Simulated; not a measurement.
# NiPt: a closer look at a trial structure, part 3 of 4

Aim: for this structure of NiPt, compute bands, density of states and charges, tighten the relaxation and test it by its phonons.

DFT PBE, scalar-relativistic, plane waves, PAW.

## 4. Tight relaxation for the response runs, on the response runs' mesh and smearing

Input file input.yaml:

```yaml
crystal:
  lattice:
    - [2.7202833177, 0.0, 0.0]
    - [0.0, 2.7202833177, 0.0]
    - [0.0, 0.0, 3.6261659587]
  atoms:
    - { symbol: Ni, position: [0.0, 0.0, 0.0], spin: 0.85 }
    - { symbol: Pt, position: [0.5, 0.5, 0.5], spin: 0.39 }
basis:
  ecutwfc: 420
kpoints:
  mp_grid: { grid: [20, 20, 16] }
hamiltonian:
  xc: pbe
scf:
  occupations: { method: gaussian, width: 0.2 }
output:
  forces: true
  stress: true
  eigenvalues: true
  populations: true
  write_density: true
  write_potential: true
  elf: true
  volumetric_format: npy
magnetization:
  spin_polarized: true
relax:
  adjacent_minimum: "off"
  f_tol: 0.001
  max_steps: 60
  cell: { stress_tol: 0.01 }
```

Run with:

```console
$ dft run input.yaml --threads 1 --pin off --max-ram 2560MiB --backend cpu --events-out ev --progress --plain --runs-dir out
```

Log:

```text
Warning: RAYON_NUM_THREADS=1 ignored (pool sized by the plan → 1); use --threads N
Engine: dft, x86_64-unknown-linux-gnu
Pseudopotentials: kind: paw
Pseudopotential: Ni, paw, valence charge 18, recommended cutoff 420 eV (normal), Ni.paw
Pseudopotential: Pt, paw, valence charge 18, recommended cutoff 420 eV (normal), Pt.paw
Functional definition: PBE
  parameter kappa = 0.804
  parameter beta = 0.06672455060314922
  exchange = pbe_x(kappa = kappa, mu = beta*pi^2/3)
  correlation = pbe_c(beta = beta)
Crystal: 2 atoms, lattice volume = 26.833 Å³
Basis set: ecut = 420 eV, 537 PW (Γ), exchange–correlation on 40×40×50 points (8 copies of the dense FFT grid, shifted against one another)
Bands: 23, of which v1, the nominal top of the filled ones, is band 18 counted from 1 (17 counted from 0)
Symmetry: 16 space group operations
Space group: P4/mmm (ITA 123), of the structure as read, at distance tolerance 3.0e-5 Å
Magnetic group: BNS 123.339 (UNI 999), of the structure as read, at distance tolerance 3.0e-5 Å
k-points: 594 of 6400
Non-local potential: Ni, projectors of the file, l = 0: 3, l = 1: 2, l = 2: 3, l = 3: 1
Non-local potential: Pt, projectors of the file, l = 0: 3, l = 1: 2, l = 2: 2, l = 3: 1
PAW form: soft (Blöchl's): semilocal exchange-correlation on the pseudo side does not see the compensation charge
PAW one-centre angular grid: Ni, 590 points (default); XC on 64 Gauss nodes
PAW one-centre angular grid: Pt, 590 points (default); XC on 64 Gauss nodes
Initial density: superposition of atomic densities (chi_scale 0.1, normalization cell)
Starting moments: Σ|m| = 1.24 μB on 2 of 2 sites
Initial wavefunctions: pseudopotential atomic-orbital guess
Functional: x = pbe(κ = 0.804, μ = 0.2195149727645171), c = pbe(β = 0.06672455060314922)
SCF iter   1: F=—  HF=-18361.927369 eV  |F-HF|=—  |Δ(HF+E_count)|=         —  Δρ=4.41e-2 (↑4.38e-2 ↓4.41e-2)  dr2=2.36e0  dr2_m=4.63e-2  M=1.163 μB ∫|m|=1.194 μB  β_m=0.30  ethr=3.10e-3  ⟨swp⟩=4.4  Hψ=99269  notcnv=0
Mixer restart at iter 1: flushing history
preconditioner: auto → none  [metal: Δε(μ)=0.001 eV  Ē_g=9.884 eV  σ=0.200 eV  W_gap=0.00  n_scr=6 (ndim 8)  ℏωp=32.1 eV  f_vac=0.000  D(μ)=3.26/eV (n_scr^D=40)  sad-step TF]
SCF iter   2: F=—  HF=-18362.321677 eV  |F-HF|=—  |Δ(HF+E_count)|=   3.94e-1  Δρ=3.39e-2 (↑3.39e-2 ↓3.39e-2)  dr2=1.58e0  dr2_m=1.54e-2  M=1.137 μB ∫|m|=1.181 μB  β_m=0.52  ethr=3.10e-3  ⟨swp⟩=2.0  Hψ=41663  notcnv=0  defer=302
SCF iter   3: F=—  HF=-18363.444993 eV  |F-HF|=—  |Δ(HF+E_count)|=    1.12e0  Δρ=6.84e-2 (↑5.47e-2 ↓6.84e-2)  dr2=2.99e0  dr2_m=1.35e-2  M=1.149 μB ∫|m|=1.230 μB  β_m=0.42  ethr=3.10e-3  ⟨swp⟩=3.4  Hψ=58218  notcnv=0  defer=300
SCF iter   4: F=—  HF=-18362.930129 eV  |F-HF|=—  |Δ(HF+E_count)|=   5.15e-1  Δρ=1.13e-2 (↑7.66e-3 ↓1.13e-2)  dr2=6.63e-2  dr2_m=2.32e-3  M=1.091 μB ∫|m|=1.174 μB  β_m=0.46  ethr=3.10e-3  ⟨swp⟩=2.1  Hψ=49123  notcnv=0  defer=322
SCF iter   5: F=—  HF=-18362.935804 eV  |F-HF|=—  |Δ(HF+E_count)|=         —  Δρ=6.70e-3 (↑1.93e-3 ↓6.70e-3)  dr2=1.12e-2  dr2_m=2.12e-3  M=1.072 μB ∫|m|=1.158 μB  β_m=0.46  ethr=1.84e-4  ⟨swp⟩=1.0  Hψ=36835  notcnv=0  defer=316
Mixer restart at iter 5: flushing history
SCF iter   6: F=—  HF=-18362.953448 eV  |F-HF|=—  |Δ(HF+E_count)|=   1.76e-2  Δρ=5.13e-3 (↑3.86e-3 ↓5.13e-3)  dr2=1.62e-2  dr2_m=2.59e-4  M=1.091 μB ∫|m|=1.180 μB  β_m=0.36  ethr=3.11e-5  ⟨swp⟩=2.0  Hψ=48792  notcnv=0  defer=330
SCF iter   7: F=—  HF=-18362.947998 eV  |F-HF|=—  |Δ(HF+E_count)|=   5.45e-3  Δρ=4.14e-3 (↑9.06e-4 ↓4.14e-3)  dr2=2.92e-3  dr2_m=1.22e-3  M=1.066 μB ∫|m|=1.156 μB  β_m=0.28  ethr=3.11e-5  ⟨swp⟩=2.1  Hψ=40684  notcnv=0  defer=316
SCF iter   8: F=—  HF=-18362.952050 eV  |F-HF|=—  |Δ(HF+E_count)|=   4.05e-3  Δρ=2.49e-3 (↑6.81e-4 ↓2.49e-3)  dr2=8.40e-4  dr2_m=5.57e-4  M=1.062 μB ∫|m|=1.153 μB  β_m=0.54  ethr=8.10e-6  ⟨swp⟩=1.6  Hψ=33685  notcnv=0  defer=316
SCF iter   9: F=—  HF=-18362.954113 eV  |F-HF|=—  |Δ(HF+E_count)|=   2.06e-3  Δρ=9.67e-4 (↑2.62e-4 ↓9.67e-4)  dr2=1.45e-4  dr2_m=6.75e-5  M=1.053 μB ∫|m|=1.147 μB  β_m=0.47  ethr=2.33e-6  ⟨swp⟩=2.0  Hψ=37120  notcnv=0  defer=316
SCF iter  10: F=—  HF=-18362.954141 eV  |F-HF|=—  |Δ(HF+E_count)|=   2.73e-5  Δρ=2.07e-4 (↑2.07e-4 ↓7.15e-5)  dr2=1.01e-5  dr2_m=3.18e-6  M=1.051 μB ∫|m|=1.145 μB  β_m=0.70  ethr=4.03e-7  ⟨swp⟩=2.1  Hψ=43917  notcnv=0  defer=318
SCF iter  11: F=—  HF=-18362.954133 eV  |F-HF|=—  |Δ(HF+E_count)|=   7.59e-6  Δρ=8.51e-5 (↑5.06e-5 ↓8.51e-5)  dr2=3.62e-6  dr2_m=1.69e-7  M=1.051 μB ∫|m|=1.144 μB  β_m=0.80  ethr=2.81e-8  ⟨swp⟩=1.6  Hψ=29607  notcnv=0  defer=318
SCF iter  12: F=—  HF=-18362.954133 eV  |F-HF|=—  |Δ(HF+E_count)|=   3.63e-7  Δρ=1.45e-5 (↑5.70e-6 ↓1.45e-5)  dr2=9.68e-8  dr2_m=1.12e-8  M=1.050 μB ∫|m|=1.144 μB  β_m=0.76  ethr=1.01e-8  ⟨swp⟩=2.0  Hψ=32573  notcnv=0  defer=318
SCF iter  13: F=—  HF=-18362.954133 eV  |F-HF|=—  |Δ(HF+E_count)|=   1.57e-8  Δρ=4.20e-6 (↑1.14e-6 ↓4.20e-6)  dr2=1.96e-9  dr2_m=1.56e-9  M=1.050 μB ∫|m|=1.144 μB  β_m=0.87  ethr=2.69e-10  ⟨swp⟩=2.1  Hψ=38067  notcnv=0  defer=318
SCF iter  14: F=-18362.954133 eV  HF=-18362.954133 eV  |F-HF|=4.69e-9  |Δ(HF+E_count)|=  5.97e-10  Δρ=3.78e-6 (↑1.23e-6 ↓3.78e-6)  dr2=4.93e-9  dr2_m=4.32e-10  M=1.050 μB ∫|m|=1.144 μB  ethr=5.43e-12  ⟨swp⟩=6.0  Hψ=146015  notcnv=0
SCF 1 converged in 14 iterations: F = -18362.954133 eV  dr2 = 4.93e-9
relax step   1: F+E_penalty+E_count = -18362.95413347 eV  Δ(F+E_penalty+E_count) = +0.000e0 eV  max|allowed force component| = 1.026e-29 eV/Å  Δτ_max = 0.0000 Å  P = +0.076 GPa  Ω = 26.833 Å³  (14 SCF iters, dr2 threshold 1.00e-7 eV, accepted)
[... 13 lines left out ...]
relax step   2: F+E_penalty+E_count = -18362.95414596 eV  Δ(F+E_penalty+E_count) = -1.248e-5 eV  max|allowed force component| = 1.148e-28 eV/Å  Δτ_max = 0.0000 Å  P = -0.004 GPa  Ω = 26.845 Å³  energy of the carried Pulay correction = -4.492e-6 eV  (6 SCF iters, dr2 threshold 9.76e-8 eV, accepted)
[... 9 lines left out ...]
relax step   3: F+E_penalty+E_count = -18362.95414979 eV  Δ(F+E_penalty+E_count) = -3.835e-6 eV  max|allowed force component| = 2.012e-28 eV/Å  Δτ_max = 0.0000 Å  P = +0.032 GPa  Ω = 26.841 Å³  energy of the carried Pulay correction = -2.552e-6 eV  (5 SCF iters, dr2 threshold 4.78e-9 eV, accepted)
[... 11 lines left out ...]
relax step   4: F+E_penalty+E_count = -18362.95414836 eV  Δ(F+E_penalty+E_count) = +1.437e-6 eV  max|allowed force component| = 2.258e-29 eV/Å  Δτ_max = 0.0000 Å  P = -0.004 GPa  Ω = 26.846 Å³  energy of the carried Pulay correction = -4.541e-6 eV  (7 SCF iters, dr2 threshold 3.80e-9 eV, accepted)
[... 14 lines left out ...]
relax step   5: F+E_penalty+E_count = -18362.95415230 eV  Δ(F+E_penalty+E_count) = -3.941e-6 eV  max|allowed force component| = 1.657e-29 eV/Å  Δτ_max = 0.0000 Å  P = -0.004 GPa  Ω = 26.846 Å³  stress off target by 5.47e-3 GPa  SCF on the basis re-selected at this cell (its energy is not comparable with the rows above)  (11 SCF iters)
basis re-selected at this cell: Δ(F+E_penalty+E_count) = -3.941e-6 eV, ΔP = -0.000 GPa vs the last step (what re-selecting the basis moved, of the pressure what is left beyond the Pulay correction that the steps carried, after the strain that the cell walked since its last selection, with what the two solves' SCF thresholds leave and, on support functions, any second-order correction that the steps lacked; it is no measure of the basis error at this ecutwfc). This SCF's stress stands 5.47e-3 GPa from its target on what of the cell is left free (relax.cell.stress_tol is 1.00e-2 GPa) and its largest allowed force component is 1.66e-29 eV/Å (relax.f_tol is 1.00e-3 eV/Å): within both
SCF converged after 11 iterations
Magnetization: 1.0509 μB (18.5254 up, 17.4746 down)
Absolute magnetization: 1.1452 μB (∫|ρ↑−ρ↓|, with the PAW one-centre terms)
Spin contamination: 0.0126 ħ² per cell (⟨S²⟩ above its minimum at these occupations)
Per-site moments (μB) at R_I (Å): [(0.7533991303226171, 1.0907885910885617), (0.33601782625430626, 1.0907885910885617)]
Free energy (F): -18362.954152 eV
Harris-Foulkes:  -18362.954152 eV  (|F-HF|=1.09e-11)
Internal energy: -18362.895154 eV  (E = F + TS)
E sigma→0 (E₀):  -18362.924653 eV
Entropy (-TS):   -0.058999 eV (-29.499 meV/atom)
Fermi energy:    20.319989 eV
--- Per-component energies (eV) ---
  E_band       = -425.285460
  E_kinetic    = 918.826947
  E_local      = -5082.634961  (includes V_loc(G=0)·N_el)
  E_nonlocal   = 837.760392
  E_hartree    = 2064.943942
  E_xc         = -346.247248
  E_vxc        = -411.735665  (∫ρ·V_xc dr)
  E_paw        = -11085.662880  (= ΣΔE_a)
  E_vpaw       = -817.390685  (= ΣTr[D̂ρ^β])
  E_aug_tail   = 0.000679  (compensation charges beyond the density's cutoff)
  E_ewald      = -5669.882024
  E_smearing   = -0.058999  (= −TS)
  E_closure    = 0.000000  (closes the sum)
  Σ components = -18362.954152   (vs F -18362.954152, Δ=0.00e0)
--- Forces (eV/Å), atoms counted from 1 ---
  atom   1  Ni    -0.00000000     0.00000000     0.00000000
  atom   2  Pt     0.00000000     0.00000000     0.00000000
  max |Σ_I F_I| component: 3.00e-29 eV/Å
--- Stress (GPa, compression-positive) ---
       -0.003787       0.000000       0.000000
        0.000000      -0.003787       0.000000
        0.000000       0.000000      -0.005465
  P = ⅓ Tr σ = -0.0043 GPa (-0.043 kbar)
--- Band table (eV; the first three rows and the last of 1188) ---
  k-point 0 ↑: bands = ["-83.2138", "-78.2013", "-43.6578", "-43.5541", "-43.5541", "-32.3923", "-32.3165", "-32.3165", "10.7882", "14.3653", "14.4176", "17.2864", "17.2864", "18.0796", "18.6961", "19.1809", "20.0783", "20.1683", "20.1683", "23.1487", "30.6531", "32.0190", "32.0190"]
  k-point 1 ↑: bands = ["-83.2138", "-78.2013", "-43.6578", "-43.5541", "-43.5541", "-32.3928", "-32.3165", "-32.3165", "10.8394", "14.3782", "14.4372", "17.3039", "17.3039", "18.0595", "18.7064", "19.1610", "20.0663", "20.1222", "20.1222", "22.8756", "30.9907", "32.1256", "32.1256"]
  k-point 2 ↑: bands = ["-83.2137", "-78.2013", "-43.6578", "-43.5541", "-43.5541", "-32.3941", "-32.3165", "-32.3165", "10.9906", "14.4157", "14.4934", "17.3565", "17.3565", "18.0015", "18.7369", "19.1028", "19.9898", "19.9898", "20.0312", "22.1803", "31.8751", "32.4383", "32.4383"]
  k-point 593 ↓: bands = ["-82.2786", "-77.9715", "-42.7159", "-42.7029", "-42.7029", "-32.3542", "-32.3542", "-32.0886", "14.4938", "15.7143", "15.7143", "17.6875", "18.2396", "18.2396", "19.1307", "19.4363", "20.3119", "21.3497", "27.5872", "27.5999", "27.5999", "29.0092", "29.2935"]
--- Relaxed structure (4 steps of the walk, 4 accepted, 1 SCFs on fresh bases) ---
  F+E_penalty+E_count = -18362.95415230 eV   max|allowed force component| = 1.657e-29 eV/Å   (the final SCF, on the basis selected at the relaxed cell)
  cell:  # Å, volume = 26.8455 Å³
    - [2.7192001433761113, 0.0, 0.0]
    - [0.0, 2.7192001433761113, 0.0]
    - [0.0, 0.0, 3.6306958323571608]
  atoms:
    - { symbol: Ni, position: [0.0, -3.4569762441249483e-37, 0.0] }
    - { symbol: Pt, position: [0.5, 0.5, 0.5] }
--- Löwdin populations: 2 sites ---
  site symbol       q [e]    m [muB]
     0     Ni     17.6288     0.7282
     1     Pt     18.0091     0.3594
  spilling = 0.010059 (of n_electrons = 36.000000)
```

It took 2.2 min on 1 thread of Intel Xeon Gold 6455B (Sapphire Rapids), shared host; peak memory 0.88 GiB.

The steps of the relaxation:

| step | E - E(step 1) (eV/cell) | largest force component (eV/Å) | pressure (GPa) | volume (Å³) |
| --- | --- | --- | --- | --- |
| 1 | 0.0000 | 0.0000 | 0.08 | 26.83 |
| 2 | 0.0000 | 0.0000 | 0.00 | 26.84 |
| 3 | 0.0000 | 0.0000 | 0.03 | 26.84 |
| 4 | 0.0000 | 0.0000 | 0.00 | 26.85 |
| 5 | 0.0000 | 0.0000 | 0.00 | 26.85 |

Step 1 is the start. Step 5 repeats the geometry before it on a plane-wave basis chosen anew for that cell, so its energy need not be comparable with the rows above.

|  | before | after | change |
| --- | --- | --- | --- |
| a (Å) | 2.720 | 2.719 | 0.0 % |
| b (Å) | 2.720 | 2.719 | 0.0 % |
| c (Å) | 3.626 | 3.631 | +0.1 % |
| volume (Å³/atom) | 13.42 | 13.42 | 0.0 % |
| shortest distance (Å) | 2.643 | 2.644 | 0.0 % |
| space group (0.01 Å) | P4/mmm | P4/mmm | same |

Forces and stress were held to the start's 16 operations: a distortion of lower symmetry was not tested.

Site by site:

```tsv
atom	moment in the atom's sphere (μB)	Löwdin electrons
Ni1	0.75	17.63
Pt2	0.34	18.01
```

The Löwdin counts miss 0.36 of the 36 electrons, which the atomic orbitals do not span, so they are no charges.

Density in a lattice plane of the grid's cell (edges 2.72 and 3.63 Å, at 0.500 of the third edge), which holds Pt.

Values in e/Å³, 12 rows by 8 columns:
```
 0.23  0.21  0.20  0.19  0.19  0.19  0.20  0.21
 0.22  0.24  0.28  0.35  0.39  0.35  0.28  0.24
 0.25  0.31  0.53  1.00  1.39  1.00  0.53  0.31
 0.31  0.46  1.35  3.62  5.20  3.62  1.35  0.46
 0.38  0.68  2.93  7.59 10.13  7.59  2.93  0.68
 0.41  0.80  3.75  9.22 11.81  9.22  3.75  0.80
 0.38  0.68  2.93  7.59 10.13  7.59  2.93  0.68
 0.31  0.46  1.35  3.62  5.20  3.62  1.35  0.46
 0.25  0.31  0.53  1.00  1.39  1.00  0.53  0.31
 0.22  0.24  0.28  0.35  0.39  0.35  0.28  0.24
 0.23  0.21  0.20  0.19  0.19  0.19  0.20  0.21
 0.24  0.21  0.18  0.16  0.15  0.16  0.18  0.21
```
Columns run along the first of these edges and rows up along the second, over one cell in 8 and 12 even steps from the bottom left corner. Atoms in the plane (fractional): Pt at (0.50, 0.50).

ELF in the same plane.

Ten even steps from ' ' (0.17) to '@' (0.68):
```
                                    
................      ..............
....................................
..::::::::::::::::::::::::::::::::::
::::::..::::--==========--::::..::::
::::....::--++**######**++--::....::
::::..::--++##%%@@@@@@%%##++--::..::
::::::::==**%%@@@@@@@@@@%%**==::::::
::::::--++##@@@@@@@@@@@@@@##++--::::
::::::--++%%@@@@@@@@@@@@@@%%++--::::
::::::--++##@@@@@@@@@@@@@@##++--::::
::::::::==**%%@@@@@@@@@@%%**==::::::
::::..::--++##%%@@@@@@%%##++--::..::
::::....::--++**######**++--::....::
::::::..::::--==========--::::..::::
..::::::::::::::::::::::::::::::::::
....................................
................      ..............
                                    
                                    
```
Columns run along the first of these edges and rows up along the second, over one cell in 18 and 20 even steps from the bottom left corner. Atoms in the plane (fractional): Pt at (0.50, 0.50).

Both are smooth fields of the valence electrons: close to the nuclei they are not physical.

Spin density (up less down) in a lattice plane of the grid's cell (edges 2.72 and 3.63 Å, at 0.500 of the third edge), which holds Pt.

Ten even steps from ' ' (-0.01 e/Å³) to '@' (0.14 e/Å³):
```
                                    
                                    
                                    
              ..........            
          ....::::::::::....        
      ....--==============--....    
      ..--++######**######++--..    
    ..::==##@@@@%%##%%@@@@##==::..  
    ..::++##@@@@@@@@@@@@@@##++::..  
    ..::++##%%%%@@@@@@%%%%##++::..  
    ..::++##@@@@@@@@@@@@@@##++::..  
    ..::==##@@@@%%##%%@@@@##==::..  
      ..--++######**######++--..    
      ....--==============--....    
          ....::::::::::....        
              ..........            
                                    
                                    
                                    
                                    
```
Columns run along the first of these edges and rows up along the second, over one cell in 18 and 20 even steps from the bottom left corner. Atoms in the plane (fractional): Pt at (0.50, 0.50).

[end of part 3 of 4]
